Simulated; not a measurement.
# AlAs+ (doublet): one geometry, many settings, part 2 of 2

Gaussian basis; the settings change from run to run. The steps go on from the part before.

## (8) HF/aug-cc-pVDZ

Input file in.yaml:

```yaml
crystal:
  periodic: [false, false, false]
  atoms:
    - {symbol: Al, position_ang: [0.000000, 0.000000, 0.000000]}
    - {symbol: As, position_ang: [0.000000, 0.000000, 2.582200]}
basis:
  gaussian: {orbitals: aug-cc-pVDZ}
total_charge: 1
magnetization: {spin_polarized: false, initial_magnetization: 1}
hamiltonian: {xc: hf}
output: {orbitals: {seedname: orbitals}}
```

Run with:

```console
$ dft run in.yaml --threads 1 --pin off --events-out ev --progress --plain --max-ram 2393MiB
```

What it wrote (excerpt; [...] marks lines left out):

```text
Functional definition: HF
  name "HF"
  cite "Fock, Z. Phys. 61, 126 (1930) doi:10.1007/BF01340294"
  parent pbe
[...]
699 factors; integrals over basis functions are off by at most 5.5e-4 eV
[...]
mean field -67368.96977089 eV, -2475.7639747523 hartree, gradient 1.3e-5 eV, S^2 0.750000; 7 other end points of the search recorded, 0 dependent functions left out
reference -67368.96977089 eV, -2475.7639747523 hartree; 23, 22 occupied and 40, 41 virtual orbitals, 699 factors
Total energy: -67368.96977089 eV, -2475.7639747523 hartree
```

Wall time 16 s (1 thread of Intel Xeon at 2.50GHz, shared host).

## (9) CCSDT(Q)/B/cc-pVDZ

Input file in.yaml:

```yaml
crystal:
  periodic: [false, false, false]
  atoms:
    - {symbol: Al, position_ang: [0.000000, 0.000000, 0.000000]}
    - {symbol: As, position_ang: [0.000000, 0.000000, 2.582200]}
basis:
  gaussian: {orbitals: cc-pVDZ}
total_charge: 1
magnetization: {spin_polarized: true, initial_magnetization: 1}
hamiltonian: {xc: {name: B3LYP}}
correlation: {method: ccsdt_q_b, electrons: outside_noble_gas}
```

Launched as before.

What it wrote (excerpt; [...] marks lines left out):

```text
Functional definition: B3LYP
  name "B3LYP"
  cite "Stephens, Devlin, Chabalowski & Frisch, J. Phys. Chem. 98, 11623 (1994) doi:10.1021/j100096a001"
  cite "Becke, Phys. Rev. A 38, 3098 (1988) doi:10.1103/PhysRevA.38.3098"
  cite "Lee, Yang & Parr, Phys. Rev. B 37, 785 (1988) doi:10.1103/PhysRevB.37.785"
  cite "Vosko, Wilk & Nusair, Can. J. Phys. 58, 1200 (1980) doi:10.1139/p80-159"
[...]
847 factors; integrals over basis functions are off by at most 1.7e-7 eV
[...]
mean field -67429.76027846 eV, -2477.9979847003 hartree, gradient 5.8e-6 eV, S^2 1.762765; 8 other end points of the search recorded, 0 dependent functions left out
19 core orbitals not correlated: weight in the atoms' cores, before any rotation towards them, 1.000 or more for the frozen orbitals, at most 0.000 for the correlated occupied ones
reference -67370.08002338 eV, -2475.8047757790 hartree; 4, 3 occupied and 22, 23 virtual orbitals, 847 factors
second order -2.43477477 eV of doubles, -0.18754067 eV of singles
cycle   1  -3.04905847 eV  change   -4.3e-1 eV  update   7.4e-2
[...]
cycle  26  -3.84262499 eV  change   -1.9e-7 eV  update   4.0e-7
perturbative correction -0.16766004 eV, -0.0061613927 hartree
WARN: the results are in doubt because among natural orbitals full CI differs from the method by +1.024 eV
Total energy: -67374.09030841 eV, -2475.9521510354 hartree
In doubt: among natural orbitals full CI differs from the method by +1.024 eV
```

Run time: 30 s. Hardware: 1 thread of Intel Xeon at 2.50GHz, shared host.

From the report: ⟨S²⟩ of the determinant 1.763 (pure doublet: 0.75); correlation -4.0103 eV; T1 0.032; largest double amplitude 0.65. The determinant is far from a pure spin state, so its energy mixes those of several spin states (harmless only where they are near-degenerate, as at dissociation). The orbitals are Kohn-Sham ones, so correlation energy and T1 don't compare with those on Hartree-Fock orbitals. Mind the lines of doubt at the end of the log.

## (10) NEVPT2(7,6)/6-31G*

Input file in.yaml:

```yaml
crystal:
  periodic: [false, false, false]
  atoms:
    - {symbol: Al, position_ang: [0.000000, 0.000000, 0.000000]}
    - {symbol: As, position_ang: [0.000000, 0.000000, 2.582200]}
basis:
  gaussian: {orbitals: "6-31G*"}
total_charge: 1
magnetization: {spin_polarized: false, initial_magnetization: 1}
correlation: {method: sc_nevpt2, electrons: outside_noble_gas, active_space: {window: {electrons: 7, orbitals: 6}, states: [{multiplicity: 2, weights: [1, 1]}]}}
```

Launched as before.

What it wrote (excerpt; [...] marks lines left out):

```text
Functional definition: HF
  name "HF"
  cite "Fock, Z. Phys. 61, 126 (1930) doi:10.1007/BF01340294"
  parent pbe
[...]
801 factors; integrals over basis functions are off by at most 9.9e-8 eV
[...]
mean field -67361.35232188 eV, -2475.4840386645 hartree, gradient 1.9e-6 eV, S^2 0.750000; 18 other end points of the search recorded, 0 dependent functions left out
reference -67361.33683456 eV, -2475.4834695161 hartree; 23, 22 occupied and 31, 32 virtual orbitals, 801 factors
state -67362.97858145 eV, -2475.5438026015 hartree
state -67362.23602274 eV, -2475.5165140722 hartree
state -67362.97858145 eV, -2475.5438026015 hartree; corrected -67365.00266714 eV, -2475.6181863787 hartree
state -67362.23602274 eV, -2475.5165140722 hartree; corrected -67364.42046574 eV, -2475.5967908718 hartree
state -67362.58429940 eV, -2475.5293130033 hartree
state -67362.12435651 eV, -2475.5124104139 hartree
state -67362.58429940 eV, -2475.5293130033 hartree; corrected -67364.89752680 eV, -2475.6143225425 hartree
state -67362.12435651 eV, -2475.5124104139 hartree; corrected -67364.29044625 eV, -2475.5920127435 hartree
state -67362.97858145 eV, -2475.5438026015 hartree; corrected -67365.00266714 eV, -2475.6181863787 hartree
state -67362.23602274 eV, -2475.5165140722 hartree; corrected -67364.42046574 eV, -2475.5967908718 hartree
the orbitals are reached from a further start. From the first start the search ends at -67362.35431214 eV, -2475.5208611275 hartree
Total energy: -67364.71156644 eV, -2475.6074886253 hartree
```

Run time: 70 s. Hardware: 1 thread of Intel Xeon at 2.50GHz, shared host.

From the report: 76 determinants; active occupations (of the averaged states) 2.00, 1.96, 1.00, 1.00, 1.00, 0.04.

## (11) The runs in one table

 † marks a result that the program doubts.

```tsv
level	correlated	functions	energy (eV)	time
MRCISD+Q(relaxed)(3,3)/cc-pVDZ (excited root 3 of an average)	outside noble gas	45	-67372.8095	41 s
MP2 on UHF/6-31G*	valence	54	-67369.5837	39 s
MP2 on ROHF/def2-SVP	outside noble gas	50	-67362.6075	1.7 s
MRCISD+Q(7,7)/STO-3G	outside noble gas	27	-66617.4581	36 s
BCCD on UHF/6-31G †	outside noble gas	42	-67363.0919	90 s
MP2 on UHF/6-31G*	outside noble gas	54	-67365.1851	60 s
HF/aug-cc-pVDZ		63	-67368.9698	16 s
CCSDT(Q)/B/cc-pVDZ (on B3LYP orbitals) †	outside noble gas	45	-67374.0903	30 s
NEVPT2(7,6)/6-31G* (mean of several states)	outside noble gas	54	-67364.7116	70 s
```

## (12) Summary of results

What follows sums up all 2 parts.

| quantity | value |
| --- | --- |
| runs | 9 |
| quickest | MP2 on ROHF/def2-SVP, 1.7 s |
| slowest | BCCD on UHF/6-31G †, 90 s |

In words: Total energies in different bases, with other cores or another treatment of relativity can't be set against each other. BCCD on UHF/6-31G † took 54 times as long as MP2 on ROHF/def2-SVP; the jobs differ in more than the method.
